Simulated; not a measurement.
# Ga2F (doublet): one geometry, many settings at a displaced geometry (v1)

What do other methods and options give for Ga2F (doublet) at this geometry, and how long do they take?

The runs use an electronic-structure code, Gaussian basis; the settings change from run to run.

29 further runs of the same task are left out: 8 for a known fault of the program, 10 that didn't finish, 11 set aside as unsound or not needed.

## Step 1: What is computed

The geometry is a PBE0/def2-TZVP stationary point (not a proven minimum) with its atoms shifted at random (size 0.040 Å). No spin-orbit coupling is included. The filled d shell of Ga may be among the frozen orbitals whatever the setting's name suggests; the logs give the count.

3 atoms, charge 0, spin multiplicity 2.

Atoms are counted from 1 here; the program's logs count them from 0.

Bond lengths: F1–Ga2 2.004 Å, F1–Ga3 2.093 Å. Angles: Ga2–F1–Ga3 90.5°.

Coordinates:

```xyz
3

F    -0.0204   -1.2695    0.0286
Ga   -0.0212    0.1433    1.4504
Ga    0.0268    0.2026   -1.4582
```

## Step 2: NEVPT2(5,5)/cc-pVDZ

Input file in.yaml:

```yaml
crystal:
  periodic: [false, false, false]
  atoms:
    - {symbol: F, position_ang: [-0.020373, -1.269498, 0.028568]}
    - {symbol: Ga, position_ang: [-0.021206, 0.143304, 1.450387]}
    - {symbol: Ga, position_ang: [0.026758, 0.202614, -1.458172]}
basis:
  gaussian: {orbitals: cc-pVDZ}
magnetization: {spin_polarized: false, initial_magnetization: 1}
correlation: {method: sc_nevpt2, electrons: outside_noble_gas, active_space: {window: {electrons: 5, orbitals: 5}}}
scf: {lower_state_search: light}
```

Started as:

```console
$ dft run in.yaml --threads 1 --pin off --events-out ev --progress --plain --max-ram 2393MiB
```

What it wrote:

```text
Functional definition: HF
  name "HF"
  cite "Fock, Z. Phys. 61, 126 (1930) doi:10.1007/BF01340294"
  parent pbe
  exchange = exact_x
  correlation = 0
784 factors; integrals over basis functions are off by at most 6.5e-4 eV
mean field evaluation 1: about -107372.1256 eV, gradient 2.9e1 eV
mean field evaluation 2: about -107372.1451 eV, gradient 2.9e1 eV
mean field evaluation 4: about -107373.9443 eV, gradient 1.2e0 eV
mean field evaluation 8: about -107373.9713 eV, gradient 9.3e-2 eV
mean field evaluation 16: about -107373.3299 eV, gradient 2.0e-1 eV
mean field evaluation 32: about -107373.9671 eV, gradient 3.0e-1 eV
mean field -107373.97168387 eV, -3945.9206786900 hartree, gradient 3.5e-6 eV, S^2 0.750000; 6 other end points of the search recorded, 0 dependent functions left out
reference -107373.97168387 eV, -3945.9206786900 hartree; 36, 35 occupied and 32, 33 virtual orbitals, 784 factors
state -107374.75716127 eV, -3945.9495444522 hartree
state -107374.75716127 eV, -3945.9495444522 hartree; corrected -107381.63051566 eV, -3946.2021355673 hartree
Total energy: -107381.63051566 eV, -3946.2021355673 hartree
```

Run time: 7.5 s. Hardware: 1 thread of Arm Neoverse V2, shared host.

From the report: 52 determinants; active occupations 1.95, 1.94, 1.00, 0.06, 0.06.

## Step 3: NEVPT2(13,8)/cc-pVDZ

in.yaml, as its differences from that of step 2:

```diff
@@ -9,3 +9,3 @@
 magnetization: {spin_polarized: false, initial_magnetization: 1}
-correlation: {method: sc_nevpt2, electrons: outside_noble_gas, active_space: {window: {electrons: 5, orbitals: 5}}}
-scf: {lower_state_search: light}
+correlation: {method: sc_nevpt2, electrons: outside_noble_gas, active_space: {window: {electrons: 13, orbitals: 8}, states: [{multiplicity: 2, weights: [0.5, 0.5, 0.5, 0.5]}]}}
+accuracy: high
```

Launched as before.

What it wrote (excerpt; [...] marks lines left out):

```text
Functional definition: HF
  name "HF"
  cite "Fock, Z. Phys. 61, 126 (1930) doi:10.1007/BF01340294"
  parent pbe
[...]
1398 factors; integrals over basis functions are off by at most 4.4e-9 eV
[...]
mean field -107373.97184924 eV, -3945.9206847674 hartree, gradient 4.2e-8 eV, S^2 0.750000; 6 other end points of the search recorded, 0 dependent functions left out
reference -107373.97184924 eV, -3945.9206847674 hartree; 36, 35 occupied and 32, 33 virtual orbitals, 1398 factors
state -107374.09378911 eV, -3945.9251659748 hartree
state -107373.28804923 eV, -3945.8955555804 hartree
state -107369.76780752 eV, -3945.7661890840 hartree
state -107369.56991682 eV, -3945.7589167348 hartree
state -107374.09378911 eV, -3945.9251659748 hartree; corrected -107380.42072458 eV, -3946.1576765649 hartree
state -107373.28804923 eV, -3945.8955555804 hartree; corrected -107379.69729763 eV, -3946.1310911148 hartree
state -107369.76780752 eV, -3945.7661890840 hartree; corrected -107376.33217073 eV, -3946.0074249822 hartree
state -107369.56991682 eV, -3945.7589167348 hartree; corrected -107376.11150230 eV, -3945.9993155669 hartree
Total energy: -107378.14042381 eV, -3946.0738770572 hartree
```

It took 16 s on 1 thread of Arm Neoverse V2, shared host; peak memory 0.28 GiB.

From the report: 120 determinants; active occupations (of the averaged states) 2.00, 2.00, 2.00, 2.00, 1.88, 1.59, 1.01, 0.52.

## Step 4: CCSD(T) on UHF/cc-pVDZ

Input file in.yaml:

```yaml
crystal:
  periodic: [false, false, false]
  atoms:
    - {symbol: F, position_ang: [-0.020373, -1.269498, 0.028568]}
    - {symbol: Ga, position_ang: [-0.021206, 0.143304, 1.450387]}
    - {symbol: Ga, position_ang: [0.026758, 0.202614, -1.458172]}
basis:
  gaussian: {orbitals: cc-pVDZ}
magnetization: {spin_polarized: true, initial_magnetization: 1}
correlation: {method: ccsd_t, electrons: valence}
scf: {lower_state_search: full}
```

Same command.

What it wrote (excerpt; [...] marks lines left out):

```text
Functional definition: HF
  name "HF"
  cite "Fock, Z. Phys. 61, 126 (1930) doi:10.1007/BF01340294"
  parent pbe
[...]
784 factors; integrals over basis functions are off by at most 6.5e-4 eV
[...]
mean field -107374.11420389 eV, -3945.9259162042 hartree, gradient 3.2e-6 eV, S^2 0.806382; 17 other end points of the search recorded, 0 dependent functions left out
determinant -107374.11420389 eV, -3945.9259162042 hartree, with singles and doubles -107383.17371629 eV, -3946.2588471442 hartree
determinant -107373.39502329 eV, -3945.8994868048 hartree, with singles and doubles -107382.56063726 eV, -3946.2363169054 hartree
determinant -107372.00315571 eV, -3945.8483366147 hartree, with singles and doubles -107381.33322003 eV, -3946.1912101544 hartree
determinant -107371.51008945 eV, -3945.8302167637 hartree, with singles and doubles -107380.83231616 eV, -3946.1728022765 hartree
determinant -107371.15096669 eV, -3945.8170192457 hartree, with singles and doubles -107380.54368871 eV, -3946.1621954133 hartree
19 core orbitals not correlated: weight in the atoms' cores, before any rotation towards them, 1.000 or more for the frozen orbitals, at most 0.000 for the correlated occupied ones
reference -107374.11420389 eV, -3945.9259162042 hartree; 17, 16 occupied and 32, 33 virtual orbitals, 784 factors
second order -8.36521516 eV of doubles, -0.00000000 eV of singles
cycle   1  -9.06102581 eV  change   -1.5e-3 eV  update   1.7e-3
[...]
cycle   9  -9.06143411 eV  change    9.9e-6 eV  update   3.2e-6
perturbative correction -0.27506158 eV, -0.0101083267 hartree
Total energy: -107383.45069958 eV, -3946.2690260925 hartree
```

Wall time 37 s (1 thread of Arm Neoverse V2, shared host); peak memory 0.27 GiB.

From the report: ⟨S²⟩ of the determinant 0.806 (pure doublet: 0.75); correlation -9.3365 eV; T1 0.017; largest double amplitude 0.06.

## Step 5: MP2 on ROHF/cc-pVDZ

Input file in.yaml:

```yaml
crystal:
  periodic: [false, false, false]
  atoms:
    - {symbol: F, position_ang: [-0.020373, -1.269498, 0.028568]}
    - {symbol: Ga, position_ang: [-0.021206, 0.143304, 1.450387]}
    - {symbol: Ga, position_ang: [0.026758, 0.202614, -1.458172]}
basis:
  gaussian: {orbitals: cc-pVDZ}
magnetization: {spin_polarized: false, initial_magnetization: 1}
correlation: {method: mp2, electrons: valence}
scf: {lower_state_search: light}
output: {forces: true}
```

Same command.

What it wrote (excerpt; [...] marks lines left out):

```text
Functional definition: HF
  name "HF"
  cite "Fock, Z. Phys. 61, 126 (1930) doi:10.1007/BF01340294"
  parent pbe
[...]
784 factors; integrals over basis functions are off by at most 6.5e-4 eV
[...]
mean field -107373.97168387 eV, -3945.9206786900 hartree, gradient 3.5e-6 eV, S^2 0.750000; 6 other end points of the search recorded, 0 dependent functions left out
[...]
19 core orbitals not correlated: weight in the atoms' cores, before any rotation towards them, 1.000 or more for the frozen orbitals, at most 0.000 for the correlated occupied ones
reference -107373.97168387 eV, -3945.9206786900 hartree; 17, 16 occupied and 32, 33 virtual orbitals, 784 factors
second order -8.48645847 eV of doubles, -0.05365460 eV of singles
[...]
Total energy: -107382.51179694 eV, -3946.2345220569 hartree
Atom 0 at    -0.020373    -1.269498     0.028568 Å, force     0.007781     0.313832    -0.176763 eV/Å
Atom 1 at    -0.021206     0.143304     1.450387 Å, force     0.000326    -0.069173    -0.087262 eV/Å
Atom 2 at     0.026758     0.202614    -1.458172 Å, force    -0.008107    -0.244659     0.264025 eV/Å
Dipole moment:     0.002932     0.175254    -0.011335 e Å
```

It took 11 s on 1 thread of Arm Neoverse V2, shared host.

## Step 6: CCSD(T) on UHF/cc-pVDZ

Input file in.yaml:

```yaml
crystal:
  periodic: [false, false, false]
  atoms:
    - {symbol: F, position_ang: [-0.020373, -1.269498, 0.028568]}
    - {symbol: Ga, position_ang: [-0.021206, 0.143304, 1.450387]}
    - {symbol: Ga, position_ang: [0.026758, 0.202614, -1.458172]}
basis:
  gaussian: {orbitals: cc-pVDZ}
magnetization: {spin_polarized: true, initial_magnetization: 1}
hamiltonian: {pseudopotentials: {relativity: none}}
correlation: {method: ccsd_t, electrons: outside_noble_gas, diis_vectors: 1}
output: {forces: true}
```

The command is unchanged.

What it wrote (excerpt; [...] marks lines left out):

```text
Functional definition: HF
  name "HF"
  cite "Fock, Z. Phys. 61, 126 (1930) doi:10.1007/BF01340294"
  parent pbe
[...]
784 factors; integrals over basis functions are off by at most 6.5e-4 eV
[...]
mean field -107374.11420389 eV, -3945.9259162042 hartree, gradient 3.2e-6 eV, S^2 0.806382; 13 other end points of the search recorded, 0 dependent functions left out
determinant -107374.11420389 eV, -3945.9259162042 hartree, with singles and doubles -107382.22184718 eV, -3946.2238665995 hartree
determinant -107373.39502329 eV, -3945.8994868048 hartree, with singles and doubles -107381.61390544 eV, -3946.2015251529 hartree
determinant -107372.00315571 eV, -3945.8483366147 hartree, with singles and doubles -107380.38204838 eV, -3946.1562552407 hartree
determinant -107371.51008945 eV, -3945.8302167637 hartree, with singles and doubles -107379.88134694 eV, -3946.1378548024 hartree
[...]
29 core orbitals not correlated, not the lowest: weight in the atoms' cores, before any rotation towards them, 0.989 or more for the frozen orbitals, at most 0.015 for the correlated occupied ones
reference -107374.11420389 eV, -3945.9259162042 hartree; 7, 6 occupied and 32, 33 virtual orbitals, 784 factors
second order -7.45326298 eV of doubles, -0.00000000 eV of singles
cycle   1  -8.10940290 eV  change   -1.8e-3 eV  update   1.7e-3
[...]
cycle  27  -8.10982267 eV  change   -2.1e-7 eV  update   2.7e-7
perturbative correction -0.19882324 eV, -0.0073066192 hartree
[...]
Total energy: -107382.42284979 eV, -3946.2312533094 hartree
Atom 0 at    -0.020373    -1.269498     0.028568 Å, force     0.006816     0.254538    -0.174623 eV/Å
Atom 1 at    -0.021206     0.143304     1.450387 Å, force    -0.001777    -0.043116     0.068099 eV/Å
Atom 2 at     0.026758     0.202614    -1.458172 Å, force    -0.005039    -0.211422     0.106524 eV/Å
Dipole moment:     0.003012     0.181242    -0.010457 e Å
```

Wall time 30 s (1 thread of Arm Neoverse V2, shared host).

From the report: ⟨S²⟩ of the determinant 0.806 (pure doublet: 0.75); correlation -8.3086 eV; T1 0.025; largest double amplitude 0.06.

## Step 7: CCSD on ROHF/cc-pVDZ

Input file in.yaml:

```yaml
crystal:
  periodic: [false, false, false]
  atoms:
    - {symbol: F, position_ang: [-0.020373, -1.269498, 0.028568]}
    - {symbol: Ga, position_ang: [-0.021206, 0.143304, 1.450387]}
    - {symbol: Ga, position_ang: [0.026758, 0.202614, -1.458172]}
basis:
  gaussian: {orbitals: cc-pVDZ}
magnetization: {spin_polarized: false, initial_magnetization: 1}
correlation: {method: ccsd, electrons: outside_noble_gas}
```

Same command.

What it wrote (excerpt; [...] marks lines left out):

```text
Functional definition: HF
  name "HF"
  cite "Fock, Z. Phys. 61, 126 (1930) doi:10.1007/BF01340294"
  parent pbe
[...]
784 factors; integrals over basis functions are off by at most 6.5e-4 eV
[...]
mean field -107373.97168387 eV, -3945.9206786900 hartree, gradient 3.5e-6 eV, S^2 0.750000; 6 other end points of the search recorded, 0 dependent functions left out
[...]
determinant -107373.97168387 eV, -3945.9206786900 hartree, with singles and doubles -107382.21786361 eV, -3946.2237202060 hartree
determinant -107373.33252622 eV, -3945.8971900798 hartree, with singles and doubles -107381.61186503 eV, -3946.2014501690 hartree
29 core orbitals not correlated, not the lowest: weight in the atoms' cores, before any rotation towards them, 0.987 or more for the frozen orbitals, at most 0.015 for the correlated occupied ones
reference -107373.97168387 eV, -3945.9206786900 hartree; 7, 6 occupied and 32, 33 virtual orbitals, 784 factors
second order -7.56805338 eV of doubles, -0.05172859 eV of singles
cycle   1  -8.24677606 eV  change   -6.0e-4 eV  update   1.7e-3
[...]
cycle   9  -8.24684452 eV  change    3.6e-6 eV  update   2.9e-6
Total energy: -107382.21852838 eV, -3946.2237446362 hartree
```

It took 20 s on 1 thread of Arm Neoverse V2, shared host.

From the report: correlation -8.2468 eV; T1 0.025; largest double amplitude 0.06.

## Step 8: NEVPT2(3,4)/STO-3G

in.yaml, as its differences from that of step 7:

```diff
@@ -7,4 +7,5 @@
 basis:
-  gaussian: {orbitals: cc-pVDZ}
+  gaussian: {orbitals: STO-3G}
 magnetization: {spin_polarized: false, initial_magnetization: 1}
-correlation: {method: ccsd, electrons: outside_noble_gas}
+correlation: {method: sc_nevpt2, electrons: outside_noble_gas, active_space: {window: {electrons: 3, orbitals: 4}}}
+output: {forces: true}
```

The command is unchanged.

What it wrote (excerpt; [...] marks lines left out):

```text
Functional definition: HF
  name "HF"
  cite "Fock, Z. Phys. 61, 126 (1930) doi:10.1007/BF01340294"
  parent pbe
[...]
421 factors; integrals over basis functions are off by at most 1.5e-4 eV
[...]
mean field -106119.70543148 eV, -3899.8272440870 hartree, gradient 2.5e-6 eV, S^2 0.750000; 27 other end points of the search recorded, 0 dependent functions left out
[...]
reference -106119.68624840 eV, -3899.8265391221 hartree; 36, 35 occupied and 5, 6 virtual orbitals, 421 factors
state -106123.94482545 eV, -3899.9830389420 hartree
state -106123.94482545 eV, -3899.9830389420 hartree; corrected -106126.27370478 eV, -3900.0686236787 hartree
state -106120.29825637 eV, -3899.8490300000 hartree
state -106120.29825637 eV, -3899.8490300000 hartree; corrected -106121.93613878 eV, -3899.9092210683 hartree
state -106123.94482545 eV, -3899.9830389420 hartree; corrected -106126.27370478 eV, -3900.0686236787 hartree
state -106120.15902705 eV, -3899.8439134169 hartree
[...]
state -106123.86992451 eV, -3899.9802863830 hartree
state -106123.86992451 eV, -3899.9802863830 hartree; corrected -106126.17790686 eV, -3900.0651031702 hartree
state -106123.94482545 eV, -3899.9830389420 hartree; corrected -106126.27370478 eV, -3900.0686236787 hartree
state -106120.32899998 eV, -3899.8501598066 hartree
state -106120.32899998 eV, -3899.8501598066 hartree; corrected -106121.96175737 eV, -3899.9101625343 hartree
state -106123.94482545 eV, -3899.9830389420 hartree; corrected -106126.27370478 eV, -3900.0686236787 hartree
[...]
WARN: 1 active orbitals are nearly empty or full. The corrections depend on them more than the energy does, and are more stable in an active space without them
[...]
Total energy: -106126.27370478 eV, -3900.0686236787 hartree
Atom 0 at    -0.020373    -1.269498     0.028568 Å, force     0.010619     0.999332     0.312624 eV/Å
Atom 1 at    -0.021206     0.143304     1.450387 Å, force     0.044790    -0.600698    -3.352403 eV/Å
Atom 2 at     0.026758     0.202614    -1.458172 Å, force    -0.055408    -0.398634     3.039779 eV/Å
Dipole moment:    -0.005975    -0.130129     0.243283 e Å
```

Run time: 84 s. Hardware: 1 thread of Arm Neoverse V2, shared host.

From the report: 12 determinants; active occupations 1.00, 1.00, 1.00, 0.00. The report marks this result as in doubt.

## Step 9: BCCD(T) on ROHF/cc-pVDZ

Input file in.yaml:

```yaml
crystal:
  periodic: [false, false, false]
  atoms:
    - {symbol: F, position_ang: [-0.020373, -1.269498, 0.028568]}
    - {symbol: Ga, position_ang: [-0.021206, 0.143304, 1.450387]}
    - {symbol: Ga, position_ang: [0.026758, 0.202614, -1.458172]}
basis:
  gaussian: {orbitals: cc-pVDZ}
magnetization: {spin_polarized: false, initial_magnetization: 1}
correlation: {method: bccd_t, electrons: outside_noble_gas}
scf: {omitted_lower_state_checks: [cluster_reference]}
```

The command is unchanged.

What it wrote (excerpt; [...] marks lines left out):

```text
Functional definition: HF
  name "HF"
  cite "Fock, Z. Phys. 61, 126 (1930) doi:10.1007/BF01340294"
  parent pbe
[...]
784 factors; integrals over basis functions are off by at most 6.5e-4 eV
[...]
mean field -107373.97168387 eV, -3945.9206786900 hartree, gradient 3.5e-6 eV, S^2 0.750000; 6 other end points of the search recorded, 0 dependent functions left out
29 core orbitals not correlated, not the lowest: weight in the atoms' cores, before any rotation towards them, 0.987 or more for the frozen orbitals, at most 0.015 for the correlated occupied ones
reference -107373.97168387 eV, -3945.9206786900 hartree; 7, 6 occupied and 32, 33 virtual orbitals, 784 factors
second order -7.56805338 eV of doubles, -0.05172859 eV of singles
cycle   1  -7.82429155 eV  change   -2.0e-1 eV  update   1.1e-1
[...]
cycle  13  -8.21745923 eV  change    1.2e-7 eV  update   5.5e-6
perturbative correction -0.23937899 eV, -0.0087970155 hartree
Total energy: -107382.42852208 eV, -3946.2314617623 hartree
Checks for a lower state left out: cluster_reference
```

Run time: 4.9 s. Hardware: 1 thread of Arm Neoverse V2, shared host.

From the report: correlation -8.4568 eV; largest double amplitude 0.06.

## Step 10: BCCD on UHF/cc-pVDZ

Input file in.yaml:

```yaml
crystal:
  periodic: [false, false, false]
  atoms:
    - {symbol: F, position_ang: [-0.020373, -1.269498, 0.028568]}
    - {symbol: Ga, position_ang: [-0.021206, 0.143304, 1.450387]}
    - {symbol: Ga, position_ang: [0.026758, 0.202614, -1.458172]}
basis:
  gaussian: {orbitals: cc-pVDZ}
magnetization: {spin_polarized: true, initial_magnetization: 1}
correlation: {method: bccd, electrons: outside_noble_gas}
scf: {lower_state_search: off}
output: {forces: true}
```

Launched as before.

What it wrote (excerpt; [...] marks lines left out):

```text
Functional definition: HF
  name "HF"
  cite "Fock, Z. Phys. 61, 126 (1930) doi:10.1007/BF01340294"
  parent pbe
[...]
784 factors; integrals over basis functions are off by at most 6.5e-4 eV
[...]
mean field -107374.11420389 eV, -3945.9259162042 hartree, gradient 3.2e-6 eV, S^2 0.806382; 0 other end points of the search recorded, 0 dependent functions left out
29 core orbitals not correlated, not the lowest: weight in the atoms' cores, before any rotation towards them, 0.989 or more for the frozen orbitals, at most 0.015 for the correlated occupied ones
reference -107374.11420389 eV, -3945.9259162042 hartree; 7, 6 occupied and 32, 33 virtual orbitals, 784 factors
second order -7.45326298 eV of doubles, -0.00000000 eV of singles
cycle   1  -7.64907347 eV  change   -2.0e-1 eV  update   1.1e-1
[...]
cycle  19  -8.07726175 eV  change   -1.1e-7 eV  update   2.0e-7
[...]
Total energy: -107382.19146563 eV, -3946.2227500985 hartree
Atom 0 at    -0.020373    -1.269498     0.028568 Å, force     0.007592     0.321354    -0.157805 eV/Å
Atom 1 at    -0.021206     0.143304     1.450387 Å, force    -0.002159    -0.085425     0.050632 eV/Å
Atom 2 at     0.026758     0.202614    -1.458172 Å, force    -0.005433    -0.235928     0.107173 eV/Å
Dipole moment:     0.003247     0.197505    -0.009251 e Å
Checks for a lower state left out: starts, cluster_reference, orbital_swaps, neighbouring_geometries, increment
```

Wall time 8 s (1 thread of Arm Neoverse V2, shared host).

From the report: ⟨S²⟩ of the determinant 0.806 (pure doublet: 0.75); correlation -8.0773 eV; largest double amplitude 0.06.

## Step 11: All runs side by side


```
                                        level         correlated  functions   energy (eV)  from UCCSDT(Q) (meV)   time
                          NEVPT2(5,5)/cc-pVDZ  outside noble gas         68  -107381.6305                 839.1  7.5 s
NEVPT2(13,8)/cc-pVDZ (mean of several states)  outside noble gas         68  -107378.1404                         16 s
                       CCSD(T) on UHF/cc-pVDZ            valence         68  -107383.4507                         37 s
                          MP2 on ROHF/cc-pVDZ            valence         68  -107382.5118                         11 s
                       CCSD(T) on UHF/cc-pVDZ  outside noble gas         68  -107382.4228                         30 s
                         CCSD on ROHF/cc-pVDZ  outside noble gas         68  -107382.2185                 251.1   20 s
                         NEVPT2(3,4)/STO-3G †  outside noble gas         41  -106126.2737                         84 s
                      BCCD(T) on ROHF/cc-pVDZ  outside noble gas         68  -107382.4285                  41.1  4.9 s
                          BCCD on UHF/cc-pVDZ  outside noble gas         68  -107382.1915                 278.1    8 s
```

## Step 12: Summary of results

| quantity | value |
| --- | --- |
| runs | 9 |
| quickest | BCCD(T) on ROHF/cc-pVDZ, 4.9 s |
| slowest | NEVPT2(3,4)/STO-3G †, 84 s |

In words: Total energies in different bases, with other cores or another treatment of relativity can't be set against each other. NEVPT2(3,4)/STO-3G † took 17 times as long as BCCD(T) on ROHF/cc-pVDZ; the jobs differ in more than the method. Among the correlated runs with a miss given, it spans +41 to +839 meV.
